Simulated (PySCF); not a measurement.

Wanted: the ionisation energy of californium, up a ladder of methods.

Program: PySCF 2.14.0. Level of theory: unrestricted determinants in a Gaussian basis, no spin-orbit coupling in the energies. These are calculated values, not measurements, unless marked.

## (1) What is computed

| Quantity | Value |
| --- | --- |
| Element | californium (Z = 98) |
| Basis | an even-tempered Gaussian basis (18 s from 10 bohr⁻², ratio 2.5; 14 p from 13 bohr⁻², ratio 2.5; 8 d from 23 bohr⁻², ratio 2.5; 4 f from 65 bohr⁻², ratio 2.7; 4 g from 97 bohr⁻², ratio 2.7) |
| Hamiltonian | scalar relativity by spin-free X2C-1e |
| State 1 | Cf⁶⁴⁺: [Ar] 3d10 4s2 4p4, high-spin 3P determinant |
| Needed too, but not shown | Cf⁶³⁺ [Ar] 3d10 4s2 4p5 (2P) |
| Methods | UHF, LDA, PBE, PBE0, r2SCAN, PW91, M06, MP2 |
| Core shells frozen in the correlated runs | outer shells: [Ne] (for Cf⁶⁴⁺) |

Outer shells as boxes (Hund's rule):

Cf64+ [Ar] 3d10 4s2 4p4
```
[Ar] core
3d [↑↓][↑↓][↑↓][↑↓][↑↓]
4s [↑↓]
4p [↑↓][↑ ][↑ ]
```

One driver process ran all states and methods and kept the integrals in memory. Each run is shown as a PySCF script that sums up its settings (the driver passes frozen orbitals as a list and adds second-order terms of double hybrids); the logs are those of the runs themselves. The driver starts from symmetry-adapted Hartree-Fock orbitals, holds the occupation by maximum overlap and uses a logarithmic radial grid for functionals, so a plain start would take other cycles.

It was started by

```sh
$ OMP_NUM_THREADS=2 python atomrun2.py TASK.json OUT
```

The integrals over 164 functions and the set-up took 1.5 s of CPU time.

## (2) Cf⁶⁴⁺: the ladder of methods

#### UHF

Contents of input.py:

```python
from pyscf import gto, scf, dft, mp, cc
mol = gto.M(atom="Cf 0 0 0", charge=64, spin=2, symmetry="D2h",
            basis=gto.etbs([(0, 18, 10, 2.5), (1, 14, 13, 2.5), (2, 8, 23, 2.5), (3, 4, 65, 2.7), (4, 4, 97, 2.7)]),
            nucmod="G")
mf = scf.UHF(mol).sfx2c1e()
mf.irrep_nelec = {'Ag': (6, 6), 'B1g': (1, 1), 'B2g': (1, 1), 'B3g': (1, 1), 'B1u': (3, 2), 'B2u': (3, 3), 'B3u': (3, 2)}
mf.kernel()
```

What it wrote:

```text
damping factor = 0
level_shift factor = 0
DIIS = <class 'pyscf.scf.diis.CDIIS'>
diis_start_cycle = 1
diis_space = 10
diis_damp = 0
SCF conv_tol = 1e-09
SCF conv_tol_grad = None
number electrons alpha = 18  beta = 16
cycle= 1 E= -29409.465286179  delta_E= -0.0074  |g|= 0.0504  |ddm|= 0.0444
cycle= 2 E= -29409.4653498114  delta_E= -6.36e-05  |g|= 0.00523  |ddm|= 0.00441
cycle= 3 E= -29409.4653504954  delta_E= -6.84e-07  |g|= 5.2e-05  |ddm|= 0.000497
cycle= 4 E= -29409.4653504954  delta_E= 3.64e-11  |g|= 3.22e-06  |ddm|= 2.66e-06
converged SCF energy = -29409.4653504954  <S^2> = 2.0003405  2S+1 = 3.000227
```

Time after the integrals: 14 s (2 threads of Neoverse-V1, shared host).

Orbital energies by shell (radii are means over both spins):

| shell | electrons | mean orbital energy (eV) | spread (eV) | rms radius (bohr) |
| --- | --- | --- | --- | --- |
| 1s α | 1 | -139823.9 | 0 | 0.0138 |
| 1s β | 1 | -139816.8 | 0 | 0.0138 |
| 2s α | 1 | -30172.5 | 0 | 0.0560 |
| 2s β | 1 | -30168.6 | 0 | 0.0560 |
| 2p α | 3 | -25446.9 | 4.638 | 0.0537 |
| 2p β | 3 | -25439.4 | 3.409 | 0.0537 |
| 3s α | 1 | -10622.4 | 0 | 0.141 |
| 3s β | 1 | -10615.1 | 0 | 0.141 |
| 3p α | 3 | -9292.2 | 8.285 | 0.146 |
| 3p β | 3 | -9282.1 | 2.721 | 0.146 |
| 3d α | 5 | -8184.8 | 7.450 | 0.134 |
| 3d β | 5 | -8180.1 | 3.908 | 0.134 |
| 4s α | 1 | -5131.9 | 0 | 0.282 |
| 4s β | 1 | -5092.9 | 0 | 0.282 |
| 4p α | 3 | -4623.4 | 10.869 | 0.299 |
| 4p β | 1 | -4606.2 | 0 | 0.299 |

⟨S²⟩ = 2.000, ⟨L²⟩ = 2.00.

Spin-orbit constants on these orbitals (cm⁻¹; bare nucleus, screened nucleus, mean field): 4p 2078000, 2036000, 2027000. To first order in LS coupling the lowest level has J = 2 and lies 126 eV below the centre of the term.

Spin-orbit coupling is strong in this species (close to jj coupling), so the high-spin LS determinant is a model state, not a physical level.

#### LDA

input.py, as changed from the run before:

```diff
@@ -4,3 +4,3 @@
             nucmod="G")
-mf = scf.UHF(mol).sfx2c1e()
+mf = dft.UKS(mol, xc="LDA,VWN").sfx2c1e()
 mf.irrep_nelec = {'Ag': (6, 6), 'B1g': (1, 1), 'B2g': (1, 1), 'B3g': (1, 1), 'B1u': (3, 2), 'B2u': (3, 3), 'B3u': (3, 2)}
```

What it wrote:

```text
damping factor = 0
level_shift factor = 0
DIIS = <class 'pyscf.scf.diis.CDIIS'>
diis_start_cycle = 1
diis_space = 10
diis_damp = 0
SCF conv_tol = 1e-09
SCF conv_tol_grad = None
number electrons alpha = 18  beta = 16
XC functionals = LDA,VWN
    P. A. M. Dirac.,  Math. Proc. Cambridge Philos. Soc. 26, 376 (1930)
    F. Bloch.,  Z. Phys. 57, 545 (1929)
    S. H. Vosko, L. Wilk, and M. Nusair.,  Can. J. Phys. 58, 1200 (1980)
cycle= 1 E= -29395.8450343366  delta_E= -0.0467  |g|= 0.129  |ddm|= 0.0555
cycle= 2 E= -29395.8450624231  delta_E= -2.81e-05  |g|= 0.0134  |ddm|= 0.00253
cycle= 3 E= -29395.8450629476  delta_E= -5.24e-07  |g|= 0.000799  |ddm|= 0.000372
cycle= 4 E= -29395.8450629498  delta_E= -2.19e-09  |g|= 7.65e-06  |ddm|= 2.39e-05
cycle= 5 E= -29395.8450629497  delta_E= 2.91e-11  |g|= 6.89e-08  |ddm|= 2.29e-07
converged SCF energy = -29395.8450629497  <S^2> = 2.0000423  2S+1 = 3.0000282
```

Time after the integrals: 1.1 s (2 threads of Neoverse-V1, shared host).

#### PBE

input.py, as changed from the run before:

```diff
@@ -4,3 +4,3 @@
             nucmod="G")
-mf = dft.UKS(mol, xc="LDA,VWN").sfx2c1e()
+mf = dft.UKS(mol, xc="PBE").sfx2c1e()
 mf.irrep_nelec = {'Ag': (6, 6), 'B1g': (1, 1), 'B2g': (1, 1), 'B3g': (1, 1), 'B1u': (3, 2), 'B2u': (3, 3), 'B3u': (3, 2)}
```

What it wrote:

```text
damping factor = 0
level_shift factor = 0
DIIS = <class 'pyscf.scf.diis.CDIIS'>
diis_start_cycle = 1
diis_space = 10
diis_damp = 0
SCF conv_tol = 1e-09
SCF conv_tol_grad = None
number electrons alpha = 18  beta = 16
XC functionals = PBE
    J. P. Perdew, K. Burke, and M. Ernzerhof.,  Phys. Rev. Lett. 77, 3865 (1996)
    J. P. Perdew, K. Burke, and M. Ernzerhof.,  Phys. Rev. Lett. 78, 1396 (1997)
    J. P. Perdew, K. Burke, and M. Ernzerhof.,  Phys. Rev. Lett. 77, 3865 (1996)
    J. P. Perdew, K. Burke, and M. Ernzerhof.,  Phys. Rev. Lett. 78, 1396 (1997)
cycle= 1 E= -29415.5002843608  delta_E= -0.0438  |g|= 0.0645  |ddm|= 0.0565
cycle= 2 E= -29415.5002915547  delta_E= -7.19e-06  |g|= 0.0022  |ddm|= 0.00128
cycle= 3 E= -29415.5002915734  delta_E= -1.88e-08  |g|= 0.000143  |ddm|= 6.02e-05
cycle= 4 E= -29415.5002915735  delta_E= -6.18e-11  |g|= 1.11e-05  |ddm|= 4.59e-06
converged SCF energy = -29415.5002915735  <S^2> = 2.000065  2S+1 = 3.0000433
```

Time after the integrals: 1.2 s (2 threads of Neoverse-V1, shared host).

#### PBE0

input.py, as changed from the run before:

```diff
@@ -4,3 +4,3 @@
             nucmod="G")
-mf = dft.UKS(mol, xc="PBE").sfx2c1e()
+mf = dft.UKS(mol, xc="PBE0").sfx2c1e()
 mf.irrep_nelec = {'Ag': (6, 6), 'B1g': (1, 1), 'B2g': (1, 1), 'B3g': (1, 1), 'B1u': (3, 2), 'B2u': (3, 3), 'B3u': (3, 2)}
```

What it wrote:

```text
damping factor = 0
level_shift factor = 0
DIIS = <class 'pyscf.scf.diis.CDIIS'>
diis_start_cycle = 1
diis_space = 10
diis_damp = 0
SCF conv_tol = 1e-09
SCF conv_tol_grad = None
number electrons alpha = 18  beta = 16
XC functionals = PBE0
    C. Adamo and V. Barone.,  J. Chem. Phys. 110, 6158 (1999)
    M. Ernzerhof and G. E. Scuseria.,  J. Chem. Phys. 110, 5029 (1999)
cycle= 1 E= -29414.4690676596  delta_E= -0.0265  |g|= 0.0469  |ddm|= 0.048
cycle= 2 E= -29414.4690737482  delta_E= -6.09e-06  |g|= 0.00137  |ddm|= 0.0012
cycle= 3 E= -29414.4690737584  delta_E= -1.02e-08  |g|= 8.77e-05  |ddm|= 5.05e-05
cycle= 4 E= -29414.4690737584  delta_E= -2.55e-11  |g|= 9.74e-06  |ddm|= 3.5e-06
converged SCF energy = -29414.4690737584  <S^2> = 2.0001121  2S+1 = 3.0000747
```

It took 3.3 s on 2 threads of Neoverse-V1, shared host, the integrals not counted.

#### r2SCAN

input.py, as changed from the run before:

```diff
@@ -4,3 +4,3 @@
             nucmod="G")
-mf = dft.UKS(mol, xc="PBE0").sfx2c1e()
+mf = dft.UKS(mol, xc="R2SCAN").sfx2c1e()
 mf.irrep_nelec = {'Ag': (6, 6), 'B1g': (1, 1), 'B2g': (1, 1), 'B3g': (1, 1), 'B1u': (3, 2), 'B2u': (3, 3), 'B3u': (3, 2)}
```

What it wrote:

```text
damping factor = 0
level_shift factor = 0
DIIS = <class 'pyscf.scf.diis.CDIIS'>
diis_start_cycle = 1
diis_space = 10
diis_damp = 0
SCF conv_tol = 1e-09
SCF conv_tol_grad = None
number electrons alpha = 18  beta = 16
XC functionals = R2SCAN
    J. W. Furness, A. D. Kaplan, J. Ning, J. P. Perdew, and J. Sun.,  J. Phys. Chem. Lett. 11, 8208-8215 (2020)
    J. W. Furness, A. D. Kaplan, J. Ning, J. P. Perdew, and J. Sun.,  J. Phys. Chem. Lett. 11, 9248-9248 (2020)
    J. W. Furness, A. D. Kaplan, J. Ning, J. P. Perdew, and J. Sun.,  J. Phys. Chem. Lett. 11, 8208-8215 (2020)
    J. W. Furness, A. D. Kaplan, J. Ning, J. P. Perdew, and J. Sun.,  J. Phys. Chem. Lett. 11, 9248-9248 (2020)
cycle= 1 E= -29414.4581266484  delta_E= -0.024  |g|= 0.0586  |ddm|= 0.0488
cycle= 2 E= -29414.4581340542  delta_E= -7.41e-06  |g|= 0.0031  |ddm|= 0.00153
cycle= 3 E= -29414.458134092  delta_E= -3.78e-08  |g|= 0.00037  |ddm|= 0.000104
cycle= 4 E= -29414.4581340924  delta_E= -4.58e-10  |g|= 7.93e-06  |ddm|= 1.04e-05
converged SCF energy = -29414.4581340924  <S^2> = 2.0001619  2S+1 = 3.0001079
```

Time after the integrals: 3 s (2 threads of Neoverse-V1, shared host).

#### PW91

input.py, as changed from the run before:

```diff
@@ -4,3 +4,3 @@
             nucmod="G")
-mf = dft.UKS(mol, xc="R2SCAN").sfx2c1e()
+mf = dft.UKS(mol, xc="PW91,PW91").sfx2c1e()
 mf.irrep_nelec = {'Ag': (6, 6), 'B1g': (1, 1), 'B2g': (1, 1), 'B3g': (1, 1), 'B1u': (3, 2), 'B2u': (3, 3), 'B3u': (3, 2)}
```

What it wrote:

```text
damping factor = 0
level_shift factor = 0
DIIS = <class 'pyscf.scf.diis.CDIIS'>
diis_start_cycle = 1
diis_space = 10
diis_damp = 0
SCF conv_tol = 1e-09
SCF conv_tol_grad = None
number electrons alpha = 18  beta = 16
XC functionals = PW91,PW91
    J. P. Perdew. In P. Ziesche and H. Eschrig, editors, Proceedings of the 75. WE-Heraeus-Seminar and 21st Annual International Symposium on Electronic Structure of Solids, 11. Berlin, 1991. Akademie Verlag.
    J. P. Perdew, J. A. Chevary, S. H. Vosko, K. A. Jackson, M. R. Pederson, D. J. Singh, and C. Fiolhais.,  Phys. Rev. B 46, 6671 (1992)
    J. P. Perdew, J. A. Chevary, S. H. Vosko, K. A. Jackson, M. R. Pederson, D. J. Singh, and C. Fiolhais.,  Phys. Rev. B 48, 4978 (1993)
    J. P. Perdew. In P. Ziesche and H. Eschrig, editors, Proceedings of the 75. WE-Heraeus-Seminar and 21st Annual International Symposium on Electronic Structure of Solids, 11. Berlin, 1991. Akademie Verlag.
    J. P. Perdew, J. A. Chevary, S. H. Vosko, K. A. Jackson, M. R. Pederson, D. J. Singh, and C. Fiolhais.,  Phys. Rev. B 46, 6671 (1992)
    J. P. Perdew, J. A. Chevary, S. H. Vosko, K. A. Jackson, M. R. Pederson, D. J. Singh, and C. Fiolhais.,  Phys. Rev. B 48, 4978 (1993)
cycle= 1 E= -29417.3924540403  delta_E= -0.045  |g|= 0.0702  |ddm|= 0.0593
cycle= 2 E= -29417.3924615459  delta_E= -7.51e-06  |g|= 0.00272  |ddm|= 0.00146
cycle= 3 E= -29417.3924615661  delta_E= -2.02e-08  |g|= 0.000156  |ddm|= 6.61e-05
cycle= 4 E= -29417.3924615662  delta_E= -8.37e-11  |g|= 1.09e-05  |ddm|= 4.36e-06
converged SCF energy = -29417.3924615662  <S^2> = 2.0000637  2S+1 = 3.0000425
```

Time after the integrals: 1.2 s (2 threads of Neoverse-V1, shared host).

#### M06

input.py, as changed from the run before:

```diff
@@ -4,3 +4,3 @@
             nucmod="G")
-mf = dft.UKS(mol, xc="PW91,PW91").sfx2c1e()
+mf = dft.UKS(mol, xc="M06").sfx2c1e()
 mf.irrep_nelec = {'Ag': (6, 6), 'B1g': (1, 1), 'B2g': (1, 1), 'B3g': (1, 1), 'B1u': (3, 2), 'B2u': (3, 3), 'B3u': (3, 2)}
```

What it wrote:

```text
damping factor = 0
level_shift factor = 0
DIIS = <class 'pyscf.scf.diis.CDIIS'>
diis_start_cycle = 1
diis_space = 10
diis_damp = 0
SCF conv_tol = 1e-09
SCF conv_tol_grad = None
number electrons alpha = 18  beta = 16
XC functionals = M06
    Y. Zhao and D. G. Truhlar.,  Theor. Chem. Acc. 120, 215 (2008)
    Y. Zhao and D. G. Truhlar.,  Theor. Chem. Acc. 120, 215 (2008)
cycle= 1 E= -29415.1232936562  delta_E= -0.0206  |g|= 0.195  |ddm|= 0.0582
cycle= 2 E= -29415.1233010665  delta_E= -7.41e-06  |g|= 0.00302  |ddm|= 0.00137
cycle= 3 E= -29415.1233010968  delta_E= -3.04e-08  |g|= 0.000361  |ddm|= 8.96e-05
cycle= 4 E= -29415.1233010973  delta_E= -4.77e-10  |g|= 1.38e-05  |ddm|= 1.03e-05
converged SCF energy = -29415.1233010973  <S^2> = 2.0000823  2S+1 = 3.0000549
```

It took 5.1 s on 2 threads of Neoverse-V1, shared host, the integrals not counted.

#### MP2 (outer shells)

input.py, as changed from the run before:

```diff
@@ -4,4 +4,5 @@
             nucmod="G")
-mf = dft.UKS(mol, xc="M06").sfx2c1e()
+mf = scf.UHF(mol).sfx2c1e()
 mf.irrep_nelec = {'Ag': (6, 6), 'B1g': (1, 1), 'B2g': (1, 1), 'B3g': (1, 1), 'B1u': (3, 2), 'B2u': (3, 3), 'B3u': (3, 2)}
 mf.kernel()
+mp.UMP2(mf, frozen=5).kernel()
```

This step left no log, only its results.

Time after the integrals: 4.1 s (2 threads of Neoverse-V1, shared host).

With 24 electrons correlated, the MP2 correlation energy is -1.21989 hartree (-0.42279 same spin, -0.79710 opposite spin); the SCS form gives -1.09745. Largest pairs of shells: 3d-3d -0.4200, 3p-3d -0.2031, 3d-4p -0.1464, 4p-4p -0.0945, 4s-4p -0.0701.

Radial density 4πr²ρ of Cf⁶⁴⁺ at UHF, without picture-change correction:

| r (bohr) | density | spin density |
| --- | --- | --- |
| 0.000283 | 13.9 | 0.000 |
| 0.000475 | 24.9 | 0.000 |
| 0.000799 | 42.7 | 0.001 |
| 0.00134 | 69.8 | 0.003 |
| 0.00226 | 106 | 0.013 |
| 0.00380 | 142 | 0.054 |
| 0.00640 | 158 | 0.213 |
| 0.0108 | 138 | 0.731 |
| 0.0181 | 129 | 1.823 |
| 0.0304 | 183 | 2.173 |
| 0.0512 | 167 | 0.055 |
| 0.0861 | 153 | 3.360 |
| 0.145 | 130 | 0.487 |
| 0.244 | 42.5 | 8.872 |
| 0.410 | 8.45 | 3.142 |
| 0.690 | 0.0249 | 0.008 |

## (3) The energy differences

Ionisation energy: Cf⁶³⁺ [Ar] 3d10 4s2 4p5 (2P) → Cf⁶⁴⁺ [Ar] 3d10 4s2 4p4 (3P).

| method | value (eV) | less the reference (eV) |
| --- | --- | --- |
| UHF | 4528.1 | +121.1 |
| LDA | 4531.3 | +124.3 |
| PBE | 4530.5 | +123.5 |
| PBE0 | 4530.4 | +123.4 |
| r2SCAN | 4530.5 | +123.5 |
| PW91 | 4531.2 | +124.2 |
| M06 | 4530.0 | +123.0 |
| MP2 (outer shells) | 4529.8 | +122.8 |
| SCS-MP2 (outer shells) | 4529.7 | +122.7 |

Reference: 4407 ± 19 eV (theoretical estimate listed by NIST; NIST Atomic Spectra Database, ionization energies). Spin-orbit coupling is strong in these open shells (close to jj coupling). The scalar numbers leave it out, so it can dominate the gap to the real levels. For this ion Breit and QED terms and the two-electron picture change, all absent here, are large against electron correlation.

The differences also use runs on Cf⁶³⁺ [Ar] 3d10 4s2 4p5 (2P), which are not shown here.

## (4) Outcome

| quantity | value |
| --- | --- |
| ionisation energy, Cf⁶³⁺ | UHF 4528.1, MP2 (outer shells) 4529.8 eV; reference 4407 ± 19 |

The methods span 3.162 eV, from UHF (4528.1) to LDA (4531.3). The reference is uncertain or not like for like (spin-orbit coupling or other relativistic terms), so no ranking of close methods is drawn. The basis is finite, and no extrapolation was made.
